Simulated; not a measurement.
**Sr3Mg: single points about a listed cell**

A set of self-consistent runs on Sr3Mg under moves of single atoms, further strains and shifts, swapped elements, distortions that keep the symmetry, other functionals, to map its energy surface near the listed cell.

Computed with an electronic-structure code (DFT PBEsol, scalar-relativistic, plane waves, PAW, unless a step's input says otherwise).

## 1. The starting structure

Symmetry: Fm-3m, No. 225, cubic system. Conventional cell: a = 8.892 Å, b = 8.892 Å, c = 8.892 Å, α = 90.00°, β = 90.00°, γ = 90.00°. Sr (site symmetry m-3m) is surrounded by 8 Sr at 3.85 Å. Sr (site symmetry -43m) has 4 Sr at 3.85 Å and 4 Mg at 3.85 Å as nearest neighbours. Around Mg (site symmetry m-3m) lie 8 Sr at 3.85 Å.

Coordinates:

```xyz
4
Lattice="0.0000 4.4459 4.4459 4.4459 0.0000 4.4459 4.4459 4.4459 0.0000" Properties=species:S:1:pos:R:3 pbc="T T T"
Sr    4.4459    4.4459    4.4459
Sr    6.6689    6.6689    6.6689
Sr    2.2230    2.2230    2.2230
Mg    0.0000    0.0000    0.0000
```

The structure comes from the Materials Project (structure only).

## 2. Functional and cell changed: r2SCAN

The change: strain xx, yy, zz, yz, xz, xy = +4.5, +4.5, +4.5, +0.0, +0.0, +0.0 %.

Contents of input.yaml:

```yaml
crystal:
  lattice:
    - [0.0, 4.6468394863, 4.6468394863]
    - [4.6468394863, 0.0, 4.6468394863]
    - [4.6468394863, 4.6468394863, 0.0]
  atoms:
    - { symbol: Sr, position: [0.5, 0.5, 0.5] }
    - { symbol: Sr, position: [0.75, 0.75, 0.75] }
    - { symbol: Sr, position: [0.25, 0.25, 0.25] }
    - { symbol: Mg, position: [0.0, 0.0, 0.0] }
basis:
  ecutwfc: 500
kpoints:
  mp_grid: { grid: [8, 8, 8] }
hamiltonian:
  xc: r2scan
scf:
  occupations: { method: gaussian, width: 0.1 }
output:
  forces: true
  stress: true
  eigenvalues: true
```

Command:

```console
> dft run input.yaml --threads 1 --pin off --max-ram 1331MiB --backend cpu --events-out ev --progress --plain --runs-dir out
```

The program printed, shortened:

```text
Warning: RAYON_NUM_THREADS=1 ignored (pool sized by the plan → 1); use --threads N
[...]
Pseudopotentials: kind: paw
Pseudopotential: Sr, paw, valence charge 10, recommended cutoff 500 eV (meta_gga), Sr.paw
Pseudopotential: Mg, paw, valence charge 10, recommended cutoff 500 eV (meta_gga), Mg.paw
Functional definition: r2SCAN
[...]
Crystal: 4 atoms, lattice volume = 200.679 Å³
Basis set: ecut = 500 eV, 5029 PW (Γ), exchange–correlation on 192×192×192 points (64 copies of the dense FFT grid, shifted against one another)
Bands: 24, of which v1, the nominal top of the filled ones, is band 20 counted from 1 (19 counted from 0)
Symmetry: 48 space group operations
Space group: Fm-3m (ITA 225), of the structure as read, at distance tolerance 5.9e-5 Å
k-points: 29 of 512
[...]
SCF iter   1: F=—  HF=-12591.369669 eV  |F-HF|=—  |Δ(HF+E_count)|=         —  Δρ=3.54e-3  dr2=3.15e-2  dr2_τ=6.23e-3  ethr=1.77e-3  ⟨swp⟩=8.8  Hψ=3848  notcnv=0
[...]
SCF iter   7: F=-12591.441250 eV  HF=-12591.441250 eV  |F-HF|=1.49e-8  |Δ(HF+E_count)|=   6.11e-8  Δρ=2.47e-6  dr2=4.09e-8  dr2_τ=8.54e-10  ethr=2.50e-10  ⟨swp⟩=9.9  Hψ=4246  notcnv=0
[...]
SCF converged after 7 iterations
Free energy (F): -12591.441250 eV
[...]
E sigma→0 (E₀):  -12591.425221 eV
Entropy (-TS):   -0.032059 eV (-8.015 meV/atom)
Fermi energy:    4.541172 eV
[...]
--- Forces (eV/Å), atoms counted from 1 ---
  atom   1  Sr    -0.00000000     0.00000000     0.00000000
  atom   2  Sr     0.00000000     0.00000000    -0.00000000
  atom   3  Sr     0.00000000     0.00000000     0.00000000
  atom   4  Mg     0.00000000    -0.00000000     0.00000000
[...]
--- Stress (GPa, compression-positive) ---
       -1.373543      -0.000000      -0.000000
       -0.000000      -1.373543       0.000000
       -0.000000      -0.000000      -1.373543
  P = ⅓ Tr σ = -1.3735 GPa (-13.735 kbar)
--- Band table (eV; the first three rows and the last of 29) ---
  k-point 0: bands = ["-74.7103", "-39.8035", "-39.8035", "-39.8035", "-33.5406", "-33.3390", "-33.3354", "-14.9242", "-14.9242", "-14.9242", "-14.7109", "-14.7109", "-14.7109", "-14.6550", "-14.6550", "-14.6550", "0.4173", "4.6489", "4.6489", "4.6489", "4.9502", "4.9502", "5.5932", "5.5932"]
[...]
```

It took 7.6 s on 1 thread of an x86-64 CPU, shared host; peak memory 0.96 GiB.

## 3. A distortion that keeps the symmetry

What differs from the listed cell: strain xx, yy, zz, yz, xz, xy = -1.9, -1.9, -1.9, +0.0, +0.0, +0.0 %.

input.yaml: that of step 2 with these lines changed.

```diff
@@ -2,5 +2,5 @@
   lattice:
-    - [0.0, 4.6468394863, 4.6468394863]
-    - [4.6468394863, 0.0, 4.6468394863]
-    - [4.6468394863, 4.6468394863, 0.0]
+    - [0.0, 4.3608329381, 4.3608329381]
+    - [4.3608329381, 0.0, 4.3608329381]
+    - [4.3608329381, 4.3608329381, 0.0]
   atoms:
@@ -11,3 +11,3 @@
 basis:
-  ecutwfc: 500
+  ecutwfc: 420
 kpoints:
@@ -15,3 +15,3 @@
 hamiltonian:
-  xc: r2scan
+  xc: pbesol
 scf:
```

Command:

```console
> dft run input.yaml --threads 1 --pin off --max-ram 1331MiB --backend cpu --events-out ev --progress --plain --runs-dir out
```

The program printed, shortened:

```text
Warning: RAYON_NUM_THREADS=1 ignored (pool sized by the plan → 1); use --threads N
[...]
Pseudopotentials: kind: paw
Pseudopotential: Sr, paw, valence charge 10, recommended cutoff 420 eV (normal), Sr.paw
Pseudopotential: Mg, paw, valence charge 10, recommended cutoff 420 eV (normal), Mg.paw
Functional definition: PBEsol
[...]
Crystal: 4 atoms, lattice volume = 165.859 Å³
Basis set: ecut = 420 eV, 3287 PW (Γ), exchange–correlation on 90×90×90 points (8 copies of the dense FFT grid, shifted against one another)
Bands: 24, of which v1, the nominal top of the filled ones, is band 20 counted from 1 (19 counted from 0)
Symmetry: 48 space group operations
Space group: Fm-3m (ITA 225), of the structure as read, at distance tolerance 5.5e-5 Å
k-points: 29 of 512
[...]
SCF iter   1: F=—  HF=-12388.533957 eV  |F-HF|=—  |Δ(HF+E_count)|=         —  Δρ=1.70e-3  dr2=6.27e-3  ethr=1.77e-3  ⟨swp⟩=8.8  Hψ=3754  notcnv=0
[...]
SCF iter   6: F=-12388.533355 eV  HF=-12388.533355 eV  |F-HF|=3.31e-9  |Δ(HF+E_count)|=   2.63e-7  Δρ=2.63e-6  dr2=9.23e-9  ethr=2.50e-10  ⟨swp⟩=8.6  Hψ=3906  notcnv=0
[...]
SCF converged after 6 iterations
Free energy (F): -12388.533355 eV
[...]
E sigma→0 (E₀):  -12388.525770 eV
Entropy (-TS):   -0.015172 eV (-3.793 meV/atom)
Fermi energy:    5.812721 eV
[...]
--- Forces (eV/Å), atoms counted from 1 ---
  atom   1  Sr    -0.00000000    -0.00000000     0.00000000
  atom   2  Sr     0.00000000    -0.00000000     0.00000000
  atom   3  Sr     0.00000000    -0.00000000     0.00000000
  atom   4  Mg     0.00000000     0.00000000    -0.00000000
[...]
--- Stress (GPa, compression-positive) ---
        0.271599       0.000000      -0.000000
       -0.000000       0.271599       0.000000
       -0.000000       0.000000       0.271599
  P = ⅓ Tr σ = 0.2716 GPa (2.716 kbar)
--- Band table (eV; the first three rows and the last of 29) ---
[... band rows left out ...]
[...]
```

Run time: 2.8 s. Hardware: 1 thread of an x86-64 CPU, shared host; peak memory 0.46 GiB.

## 4. One atom moved

Against the listed cell: atom 3 (Sr) moved by 0.38 Å.

Contents of input.yaml:

```yaml
crystal:
  lattice:
    - [0.0, 4.445928, 4.445928]
    - [4.445928, 0.0, 4.445928]
    - [4.445928, 4.445928, 0.0]
  atoms:
    - { symbol: Sr, position: [0.5, 0.5, 0.5] }
    - { symbol: Sr, position: [0.75, 0.75, 0.75] }
    - { symbol: Sr, position: [0.2921734225, 0.2921734225, 0.2078265775] }
    - { symbol: Mg, position: [0.0, 0.0, 0.0] }
basis:
  ecutwfc: 420
kpoints:
  mp_grid: { grid: [8, 8, 8] }
hamiltonian:
  xc: pbesol
scf:
  occupations: { method: gaussian, width: 0.1 }
output:
  forces: true
  stress: true
  eigenvalues: true
  populations: true
```

Command:

```console
> dft run input.yaml --threads 1 --pin off --max-ram 1331MiB --backend cpu --events-out ev --progress --plain --runs-dir out
```

The program printed, shortened:

```text
Warning: RAYON_NUM_THREADS=1 ignored (pool sized by the plan → 1); use --threads N
[...]
Pseudopotentials: kind: paw
Pseudopotential: Sr, paw, valence charge 10, recommended cutoff 420 eV (normal), Sr.paw
Pseudopotential: Mg, paw, valence charge 10, recommended cutoff 420 eV (normal), Mg.paw
Functional definition: PBEsol
[...]
Crystal: 4 atoms, lattice volume = 175.759 Å³
Basis set: ecut = 420 eV, 3479 PW (Γ), exchange–correlation on 90×90×90 points (8 copies of the dense FFT grid, shifted against one another)
Bands: 24, of which v1, the nominal top of the filled ones, is band 20 counted from 1 (19 counted from 0)
Symmetry: 4 space group operations
Space group: Imm2 (ITA 44), of the structure as read, at distance tolerance 5.6e-5 Å
k-points: 95 of 512 (time reversal used)
[...]
SCF converged after 6 iterations
Free energy (F): -12388.375370 eV
[...]
E sigma→0 (E₀):  -12388.365720 eV
Entropy (-TS):   -0.019301 eV (-4.825 meV/atom)
Fermi energy:    5.371439 eV
[...]
--- Forces (eV/Å), atoms counted from 1 ---
  atom   1  Sr     0.00000000    -0.00000000     0.44113219
  atom   2  Sr     0.00000000     0.00000000     0.15953447
  atom   3  Sr    -0.00000000    -0.00000000    -0.78364945
  atom   4  Mg    -0.00000000     0.00000000     0.18300147
[...]
--- Stress (GPa, compression-positive) ---
       -0.356349       0.759709       0.000000
        0.759709      -0.356349      -0.000000
        0.000000      -0.000000      -0.354646
  P = ⅓ Tr σ = -0.3558 GPa (-3.558 kbar)
--- Band table (eV; the first three rows and the last of 95) ---
[... band rows left out ...]
[...]
--- Löwdin populations: 4 sites ---
  site symbol       q [e]
     0     Sr      9.4154
     1     Sr      9.4041
     2     Sr      9.3972
     3     Mg      9.5739
  spilling = 0.055235 (of n_electrons = 40.000000)
```

Run time: 16 s. Hardware: 1 thread of an x86-64 CPU, shared host; peak memory 0.6 GiB.

Site by site:

```
atom  Löwdin electrons
 Sr1              9.42
 Sr2              9.40
 Sr3              9.40
 Mg4              9.57
```

The Löwdin counts miss 2.21 of the 40 electrons, which the atomic orbitals do not span, so they are no charges.

Sizes of the forces (eV/Å): Sr1 0.44, Sr2 0.16, Sr3 0.78, Mg4 0.18.

## 5. Functional and cell changed: r2SCAN

What differs from the listed cell: strain xx, yy, zz, yz, xz, xy = +1.0, +1.0, +1.0, +0.0, +0.0, +0.0 %.

Contents of input.yaml:

```yaml
crystal:
  lattice:
    - [0.0, 4.4902983614, 4.4902983614]
    - [4.4902983614, 0.0, 4.4902983614]
    - [4.4902983614, 4.4902983614, 0.0]
  atoms:
    - { symbol: Sr, position: [0.5, 0.5, 0.5] }
    - { symbol: Sr, position: [0.75, 0.75, 0.75] }
    - { symbol: Sr, position: [0.25, 0.25, 0.25] }
    - { symbol: Mg, position: [0.0, 0.0, 0.0] }
basis:
  ecutwfc: 500
kpoints:
  mp_grid: { grid: [8, 8, 8] }
hamiltonian:
  xc: r2scan
scf:
  occupations: { method: gaussian, width: 0.1 }
output:
  forces: true
  stress: true
  eigenvalues: true
```

Command:

```console
> dft run input.yaml --threads 1 --pin off --max-ram 1331MiB --backend cpu --events-out ev --progress --plain --runs-dir out
```

The program printed, shortened:

```text
Warning: RAYON_NUM_THREADS=1 ignored (pool sized by the plan → 1); use --threads N
[...]
Pseudopotentials: kind: paw
Pseudopotential: Sr, paw, valence charge 10, recommended cutoff 500 eV (meta_gga), Sr.paw
Pseudopotential: Mg, paw, valence charge 10, recommended cutoff 500 eV (meta_gga), Mg.paw
Functional definition: r2SCAN
[...]
Crystal: 4 atoms, lattice volume = 181.074 Å³
Basis set: ecut = 500 eV, 4645 PW (Γ), exchange–correlation on 192×192×192 points (64 copies of the dense FFT grid, shifted against one another)
Bands: 24, of which v1, the nominal top of the filled ones, is band 20 counted from 1 (19 counted from 0)
Symmetry: 48 space group operations
Space group: Fm-3m (ITA 225), of the structure as read, at distance tolerance 5.7e-5 Å
k-points: 29 of 512
[...]
SCF iter   1: F=—  HF=-12591.448913 eV  |F-HF|=—  |Δ(HF+E_count)|=         —  Δρ=3.71e-3  dr2=2.91e-2  dr2_τ=7.66e-3  ethr=1.77e-3  ⟨swp⟩=8.7  Hψ=3817  notcnv=0
[...]
SCF iter   7: F=-12591.544256 eV  HF=-12591.544256 eV  |F-HF|=6.09e-9  |Δ(HF+E_count)|=   8.49e-8  Δρ=2.68e-6  dr2=2.64e-8  dr2_τ=7.81e-10  ethr=2.50e-10  ⟨swp⟩=6.7  Hψ=4474  notcnv=0
[...]
SCF converged after 7 iterations
Free energy (F): -12591.544256 eV
[...]
E sigma→0 (E₀):  -12591.531907 eV
Entropy (-TS):   -0.024698 eV (-6.174 meV/atom)
Fermi energy:    5.250734 eV
[...]
--- Forces (eV/Å), atoms counted from 1 ---
  atom   1  Sr    -0.00000000     0.00000000    -0.00000000
  atom   2  Sr    -0.00000000     0.00000000    -0.00000000
  atom   3  Sr    -0.00000000    -0.00000000    -0.00000000
  atom   4  Mg     0.00000000     0.00000000     0.00000000
[...]
--- Stress (GPa, compression-positive) ---
       -0.207282       0.000000       0.000000
        0.000000      -0.207282      -0.000000
        0.000000      -0.000000      -0.207282
  P = ⅓ Tr σ = -0.2073 GPa (-2.073 kbar)
--- Band table (eV; the first three rows and the last of 29) ---
[... band rows left out ...]
[...]
```

It took 7.5 s on 1 thread of an x86-64 CPU, shared host; peak memory 0.96 GiB.

## 6. A change within a subgroup

What differs from the listed cell: strain xx, yy, zz, yz, xz, xy = +10.6, -0.1, +3.3, -0.8, +0.0, +0.0 %; atoms moved by 0.10 Å root mean square, at most 0.12 Å.

Contents of input.yaml:

```yaml
crystal:
  lattice:
    - [0.0, 4.4077374785, 4.5581432227]
    - [4.9180855536, -0.0349894534, 4.5931326761]
    - [4.9180855536, 4.4427269318, -0.0349894534]
  atoms:
    - { symbol: Sr, position: [0.511955491, 0.488044509, 0.488044509] }
    - { symbol: Sr, position: [0.7369619388, 0.7630380612, 0.7630380612] }
    - { symbol: Sr, position: [0.2407330892, 0.2592669108, 0.2592669108] }
    - { symbol: Mg, position: [0.010349481, -0.010349481, -0.010349481] }
basis:
  ecutwfc: 420
kpoints:
  mp_grid: { grid: [8, 8, 8] }
hamiltonian:
  xc: pbesol
scf:
  occupations: { method: gaussian, width: 0.1 }
output:
  forces: true
  stress: true
  eigenvalues: true
```

Command:

```console
> dft run input.yaml --threads 1 --pin off --max-ram 1331MiB --backend cpu --events-out ev --progress --plain --runs-dir out
```

The program printed, shortened:

```text
Warning: RAYON_NUM_THREADS=1 ignored (pool sized by the plan → 1); use --threads N
[...]
Pseudopotentials: kind: paw
Pseudopotential: Sr, paw, valence charge 10, recommended cutoff 420 eV (normal), Sr.paw
Pseudopotential: Mg, paw, valence charge 10, recommended cutoff 420 eV (normal), Mg.paw
Functional definition: PBEsol
[...]
Crystal: 4 atoms, lattice volume = 200.705 Å³
Basis set: ecut = 420 eV, 3931 PW (Γ), exchange–correlation on 90×90×90 points (8 copies of the dense FFT grid, shifted against one another)
Bands: 24, of which v1, the nominal top of the filled ones, is band 20 counted from 1 (19 counted from 0)
Symmetry: 2 space group operations
Space group: C2 (ITA 5), of the structure as read, at distance tolerance 5.9e-5 Å
k-points: 150 of 512 (time reversal used)
[...]
SCF iter   1: F=—  HF=-12388.242560 eV  |F-HF|=—  |Δ(HF+E_count)|=         —  Δρ=1.50e-3  dr2=6.29e-3  ethr=1.77e-3  ⟨swp⟩=8.7  Hψ=19256  notcnv=0
[...]
SCF iter   6: F=-12388.242115 eV  HF=-12388.242115 eV  |F-HF|=1.13e-8  |Δ(HF+E_count)|=   8.18e-9  Δρ=3.79e-6  dr2=3.06e-8  ethr=2.50e-10  ⟨swp⟩=8.7  Hψ=21033  notcnv=0
[...]
SCF converged after 6 iterations
Free energy (F): -12388.242115 eV
[...]
E sigma→0 (E₀):  -12388.229167 eV
Entropy (-TS):   -0.025896 eV (-6.474 meV/atom)
Fermi energy:    4.481785 eV
[...]
--- Forces (eV/Å), atoms counted from 1 ---
  atom   1  Sr     0.45656411    -0.00000000     0.00000000
  atom   2  Sr    -0.28104580     0.00000000     0.00000000
  atom   3  Sr    -0.30080561     0.00000000    -0.00000000
  atom   4  Mg     0.12533508    -0.00000000     0.00000000
[...]
--- Stress (GPa, compression-positive) ---
       -1.896789       0.000000       0.000000
        0.000000      -1.726136       0.092208
        0.000000       0.092208      -1.802945
  P = ⅓ Tr σ = -1.8086 GPa (-18.086 kbar)
--- Band table (eV; the first three rows and the last of 150) ---
[... band rows left out ...]
[...]
```

Run time: 23 s. Hardware: 1 thread of an x86-64 CPU, shared host; peak memory 0.8 GiB.

Sizes of the forces (eV/Å): Sr1 0.46, Sr2 0.28, Sr3 0.30, Mg4 0.13.

## 7. One element swapped, cell strained: Mg → Hg, first probe

What differs from the listed cell: Hg takes all sites of Mg, and lengths are scaled by 0.993 as a first guess of the size; strain xx, yy, zz, yz, xz, xy = -0.9, -0.9, -0.9, +0.0, +0.0, +0.0 %.

Contents of input.yaml:

```yaml
crystal:
  lattice:
    - [0.0, 4.3715547527, 4.3715547527]
    - [4.3715547527, 0.0, 4.3715547527]
    - [4.3715547527, 4.3715547527, 0.0]
  atoms:
    - { symbol: Sr, position: [0.5, 0.5, 0.5] }
    - { symbol: Sr, position: [0.75, 0.75, 0.75] }
    - { symbol: Sr, position: [0.25, 0.25, 0.25] }
    - { symbol: Hg, position: [0.0, 0.0, 0.0] }
basis:
  ecutwfc: 420
kpoints:
  mp_grid: { grid: [4, 4, 4] }
hamiltonian:
  xc: pbesol
scf:
  occupations: { method: gaussian, width: 0.1 }
output:
  forces: true
  stress: true
  eigenvalues: true
```

Command:

```console
> dft run input.yaml --threads 1 --pin off --max-ram 1331MiB --backend cpu --events-out ev --progress --plain --runs-dir out
```

The program printed, shortened:

```text
[...]
SCF converged after 7 iterations
Free energy (F): -24144.849849 eV
[...]
E sigma→0 (E₀):  -24144.832271 eV
Entropy (-TS):   -0.035156 eV (-8.789 meV/atom)
Fermi energy:    7.105827 eV
[...]
--- Forces (eV/Å), atoms counted from 1 ---
  atom   1  Sr    -0.00000000     0.00000000     0.00000000
  atom   2  Sr    -0.00000000    -0.00000000    -0.00000000
  atom   3  Sr     0.00000000    -0.00000000    -0.00000000
  atom   4  Hg     0.00000000    -0.00000000    -0.00000000
[...]
--- Stress (GPa, compression-positive) ---
       -1.535779       0.000000       0.000000
        0.000000      -1.535779       0.000000
       -0.000000      -0.000000      -1.535779
  P = ⅓ Tr σ = -1.5358 GPa (-15.358 kbar)
--- Band table (eV; the first three rows and the last of 8) ---
[...]
```

It took 1.4 s on 1 thread of an x86-64 CPU, shared host; peak memory 0.42 GiB.

## 8. Substitution of an element, cell strained: Mg → Hg

input.yaml: that of step 7 with these lines changed.

```diff
@@ -13,3 +13,3 @@
 kpoints:
-  mp_grid: { grid: [4, 4, 4] }
+  mp_grid: { grid: [8, 8, 8] }
 hamiltonian:
@@ -22 +22,2 @@
   eigenvalues: true
+  populations: true
```

Command:

```console
> dft run input.yaml --threads 1 --pin off --max-ram 1331MiB --backend cpu --events-out ev --progress --plain --runs-dir out
```

The program printed, shortened:

```text
Warning: RAYON_NUM_THREADS=1 ignored (pool sized by the plan → 1); use --threads N
[...]
Pseudopotentials: kind: paw
Pseudopotential: Sr, paw, valence charge 10, recommended cutoff 420 eV (normal), Sr.paw
Pseudopotential: Hg, paw, valence charge 20, recommended cutoff 420 eV (normal), Hg.paw
Functional definition: PBEsol
[...]
Crystal: 4 atoms, lattice volume = 167.085 Å³
Basis set: ecut = 420 eV, 3287 PW (Γ), exchange–correlation on 90×90×90 points (8 copies of the dense FFT grid, shifted against one another)
Bands: 30, of which v1, the nominal top of the filled ones, is band 25 counted from 1 (24 counted from 0)
Symmetry: 48 space group operations
Space group: Fm-3m (ITA 225), of the structure as read, at distance tolerance 5.5e-5 Å
k-points: 29 of 512
[...]
SCF iter   1: F=—  HF=-24144.951774 eV  |F-HF|=—  |Δ(HF+E_count)|=         —  Δρ=1.28e-3  dr2=1.76e-3  ethr=1.77e-3  ⟨swp⟩=8.9  Hψ=4274  notcnv=0
[...]
SCF converged after 6 iterations
Free energy (F): -24144.957171 eV
[...]
E sigma→0 (E₀):  -24144.948257 eV
Entropy (-TS):   -0.017828 eV (-4.457 meV/atom)
Fermi energy:    7.120391 eV
[...]
--- Forces (eV/Å), atoms counted from 1 ---
  atom   1  Sr     0.00000000    -0.00000000     0.00000000
  atom   2  Sr    -0.00000000    -0.00000000     0.00000000
  atom   3  Sr    -0.00000000    -0.00000000     0.00000000
  atom   4  Hg     0.00000000    -0.00000000     0.00000000
[...]
--- Stress (GPa, compression-positive) ---
       -1.496413       0.000000      -0.000000
        0.000000      -1.496413      -0.000000
        0.000000       0.000000      -1.496413
  P = ⅓ Tr σ = -1.4964 GPa (-14.964 kbar)
--- Band table (eV; the first three rows and the last of 29) ---
[...]
--- Löwdin populations: 4 sites ---
  site symbol       q [e]
     0     Sr      9.3591
     1     Sr      9.3168
     2     Sr      9.3168
     3     Hg     19.7352
  spilling = 0.045443 (of n_electrons = 50.000000)
```

It took 4 s on 1 thread of an x86-64 CPU, shared host; peak memory 0.47 GiB.

By site:

```
atom  Löwdin electrons
 Sr1              9.36
 Sr2              9.32
 Sr3              9.32
 Hg4             19.74
```

The Löwdin counts miss 2.27 of the 50 electrons, which the atomic orbitals do not span, so they are no charges.

## 9. Summary of results

| step | case | energy (meV/atom) | pressure (GPa) | largest force (eV/Å) | gap on the mesh (eV) |
| --- | --- | --- | --- | --- | --- |
| 2 | functional and cell changed: r2SCAN | n/a | -1.4 | 0.00 | 0.00 |
| 3 | a distortion that keeps the symmetry | +0.0 | 0.3 | 0.00 | 0.00 |
| 4 | one atom moved | +40.0 | -0.4 | 0.78 | 0.00 |
| 5 | functional and cell changed: r2SCAN | n/a | -0.2 | 0.00 | 0.00 |
| 6 | a change within a subgroup | +74.2 | -1.8 | 0.46 | 0.00 |
| 8 | substitution of an element, cell strained: Mg → Hg | n/a | -1.5 | 0.00 | 0.00 |

Energies are counted from step 3, with the smearing taken to zero. Other atoms or functionals have another zero of energy (n/a). A gap of 0.00 means none on the mesh at this level.

In words: Among the distorted cells of the listed formula and level the largest force, 0.78 eV/Å, acts on Sr3 in step 4. The distorted cells of the listed formula and level show no gap on the mesh. Spin-orbit coupling is left out for Hg.
